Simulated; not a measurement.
# ThS: a relaxation

The task is a relaxation on ThS.

Method: DFT, PBEsol, PAW with the program's default frozen-core files, scalar-relativistic; relaxation of atoms.

## Step 1: The starting structure

It takes space group Fm-3m (No. 225, cubic). Conventional cell: a = 5.682 Å, b = 5.682 Å, c = 5.682 Å, α = 90.00°, β = 90.00°, γ = 90.00°. Th (site symmetry m-3m) has 6 S at 2.84 Å in its first shell of neighbours. Around S (site symmetry m-3m) lie 6 Th at 2.84 Å.

Structure file:

```xyz
2
Lattice="0.0000 2.8410 2.8410 2.8410 0.0000 2.8410 2.8410 2.8410 0.0000" Properties=species:S:1:pos:R:3 pbc="T T T"
Th    0.0000    0.0000    0.0000
S     2.8410    2.8410    2.8410
```

## Step 2: The run

Contents of input.yaml:

```yaml
crystal:
  lattice:
    - [0.0, 2.841, 2.841]
    - [2.841, 0.0, 2.841]
    - [2.841, 2.841, 0.0]
  atoms:
    - { symbol: THx, position: [0.0, 0.0, 0.0] }
    - { symbol: S, position: [0.5, 0.5, 0.5] }
kpoints:
  mp_grid: { grid: [12, 12, 12] }
scf:
  occupations: { method: fermi_dirac, width: 0.08 }
  max_iter: 75
hamiltonian:
  xc: pbesol
  pseudopotentials: { kind: paw }
relax:
  f_tol: 0.002
  max_steps: 80
output:
  forces: true
  stress: true
```

Command:

```sh
$ dft run input.yaml --threads 1 --pin off --max-ram 3072MiB --backend cpu --events-out ev --progress --plain --runs-dir out
```

What it wrote:

```text
Error: YAML parse error: error: line 7 column 17: `THx` is not an element symbol (H … Og, case-exact)
 --> <input>:7:17
  |
5 |     - [2.841, 2.841, 0.0]
6 |   atoms:
7 |     - { symbol: THx, position: [0.0, 0.0, 0.0] }
  |                 ^ `THx` is not an element symbol (H … Og, case-exact)
8 |     - { symbol: S, position: [0.5, 0.5, 0.5] }
9 | kpoints:
  |
```

It took 0.02 s on 1 thread of Intel Xeon Platinum 8375C at 2.90GHz (Ice Lake), shared host; peak memory 0.027 GiB.

## Step 3: What went wrong

The program refused the input before any cycle. It says: «line 7 column 17: `THx` is not an element symbol (H … Og, case-exact)»

The element symbol can't be resolved, so no basis or potential can be found for that atom.

Fix: write the element's symbol correctly.

## Step 4: The mended run

Other changes include scf.max_iter, output requests.

Edit input.yaml of step 2 so:

```diff
@@ -6,3 +6,3 @@
   atoms:
-    - { symbol: THx, position: [0.0, 0.0, 0.0] }
+    - { symbol: Th, position: [0.0, 0.0, 0.0] }
     - { symbol: S, position: [0.5, 0.5, 0.5] }
@@ -12,3 +12,2 @@
   occupations: { method: fermi_dirac, width: 0.08 }
-  max_iter: 75
 hamiltonian:
@@ -22 +21,5 @@
   stress: true
+  write_density: true
+  write_potential: true
+  elf: true
+  volumetric_format: npy
```

Command:

```sh
$ dft run input.yaml --threads 1 --pin off --max-ram 3072MiB --backend cpu --events-out ev --progress --plain --runs-dir out
```

The main lines of its log:

```text
[...]
Basis set: ecut = 420 eV, 893 PW (Γ), exchange–correlation on 54×54×54 points (8 copies of the dense FFT grid, shifted against one another)
[...]
k-points: 72 of 1728
[...]
SCF iter   1: F=—  HF=-13944.950006 eV  |F-HF|=—  |Δ(HF+E_count)|=         —  Δρ=3.49e-3  dr2=5.85e-3  ethr=1.77e-3  ⟨swp⟩=4.7  Hψ=4794  notcnv=0
preconditioner: auto → Kerker (q_TF=auto, 2.335 Å⁻¹)  [metal: Δε(μ)=0.039 eV  Ē_g=11.835 eV  σ=0.080 eV  W_gap=0.12  n_scr=14 (ndim 8)  ℏωp=21.9 eV  f_vac=0.000  D(μ)=1.02/eV (n_scr^D=8)]
SCF iter   2: F=—  HF=-13944.948432 eV  |F-HF|=—  |Δ(HF+E_count)|=   1.57e-3  Δρ=1.85e-3  dr2=1.30e-3  ethr=3.25e-5  ⟨swp⟩=2.2  Hψ=2141  notcnv=0
[...]
SCF iter   5: F=—  HF=-13944.948397 eV  |F-HF|=—  |Δ(HF+E_count)|=   1.09e-7  Δρ=1.89e-5  dr2=1.45e-7  ethr=1.99e-8  ⟨swp⟩=2.5  Hψ=1427  notcnv=0
SCF iter   6: F=-13944.948397 eV  HF=-13944.948397 eV  |F-HF|=6.69e-10  |Δ(HF+E_count)|=   1.21e-8  Δρ=3.84e-6  dr2=6.45e-9  ethr=5.56e-10  ⟨swp⟩=8.0  Hψ=5581  notcnv=0
[...]
relax step   1: F+E_penalty+E_count = -13944.94839722 eV  Δ(F+E_penalty+E_count) = +0.000e0 eV  max|allowed force component| = 1.578e-29 eV/Å  Δτ_max = 0.0000 Å  (6 SCF iters, accepted)
[...]
SCF converged after 6 iterations
Free energy (F): -13944.948397 eV
[...]
E sigma→0 (E₀):  -13944.937085 eV
[...]
Fermi energy:    14.963540 eV
[...]
  P = ⅓ Tr σ = -1.8735 GPa (-18.735 kbar)
[...]
--- Relaxed structure (1 steps of the walk, 1 accepted, 0 SCFs on fresh bases) ---
[...]
```

Run time: 2.7 s. Hardware: 1 thread of Intel Xeon Platinum 8375C at 2.90GHz (Ice Lake), shared host; peak memory 0.42 GiB.

The maps below are laid out on this run's own conventional cell (a, b, c = 5.682, 5.682, 5.682 Å).

Density in a lattice plane of the grid's cell (edges 5.68 and 5.68 Å, at 0.000 of the third edge), which holds Th and S.

Values in e/Å³, 12 rows by 12 columns:
```
1.24 1.52 0.72 0.26 0.48 1.04 1.01 1.04 0.48 0.26 0.72 1.51
1.03 0.72 0.26 0.14 0.23 0.48 0.65 0.48 0.23 0.14 0.26 0.72
0.33 0.26 0.14 0.11 0.14 0.26 0.33 0.26 0.14 0.11 0.14 0.26
0.65 0.48 0.23 0.14 0.26 0.72 1.03 0.72 0.26 0.14 0.23 0.48
1.01 1.04 0.48 0.26 0.72 1.52 1.24 1.51 0.72 0.26 0.48 1.04
0.08 1.01 0.65 0.33 1.03 1.24 0.62 1.24 1.03 0.33 0.65 1.01
1.01 1.04 0.48 0.26 0.72 1.51 1.24 1.52 0.72 0.26 0.48 1.04
0.65 0.48 0.23 0.14 0.26 0.72 1.03 0.72 0.26 0.14 0.23 0.48
0.33 0.26 0.14 0.11 0.14 0.26 0.33 0.26 0.14 0.11 0.14 0.26
1.03 0.72 0.26 0.14 0.23 0.48 0.65 0.48 0.23 0.14 0.26 0.72
1.24 1.51 0.72 0.26 0.48 1.04 1.01 1.04 0.48 0.26 0.72 1.52
0.62 1.24 1.03 0.33 0.65 1.01 0.08 1.01 0.65 0.33 1.03 1.24
```
Columns run along the first of these edges and rows up along the second, over one cell in 12 and 12 even steps from the bottom left corner. Atoms in the plane (fractional): Th at (0.00, 0.00), Th at (0.50, 0.50), S at (0.00, 0.50), S at (0.50, 0.00).

ELF in the same plane.

Ten even steps from '0' (0.00) to '9' (0.83):
```
026984259984248995248962
789973258999899985237998
998641136899999863114689
554211123566666532111245
222211111222222211111222
666532111245554211123566
999863114689998641136899
899985237998789973258999
248995248962026984259984
016995248840004884259961
248995248962026984259984
899985237998789973258999
999863114689998641136899
666532111245554211123566
222211111222222211111222
554211123566666532111245
998641136899999863114689
789973258999899985237998
026984259984248995248962
004884259961016995248840
```
Columns run along the first of these edges and rows up along the second, over one cell in 24 and 20 even steps from the bottom left corner. Atoms in the plane (fractional): Th at (0.00, 0.00), Th at (0.50, 0.50), S at (0.00, 0.50), S at (0.50, 0.00).

Both are smooth fields of the valence electrons: close to the nuclei they are not physical.

Maxima of ELF outside the ion cores: 0.85 in the shell around S, 0.8 Å from S.

## Step 5: Outcome

```
                           quantity                      value
                          first try                    refused
                              cause     no such element symbol
                         second try                  converged
energy (zero set by the potentials)             -13944.9484 eV
                           pressure                  -1.87 GPa
                    gap on the mesh  none (metal on this mesh)
                      largest force                 0.000 eV/Å
```

What this shows: The mended input goes through. Symmetry fixes the atoms and the cell is held, so no setting can move this relaxation. 
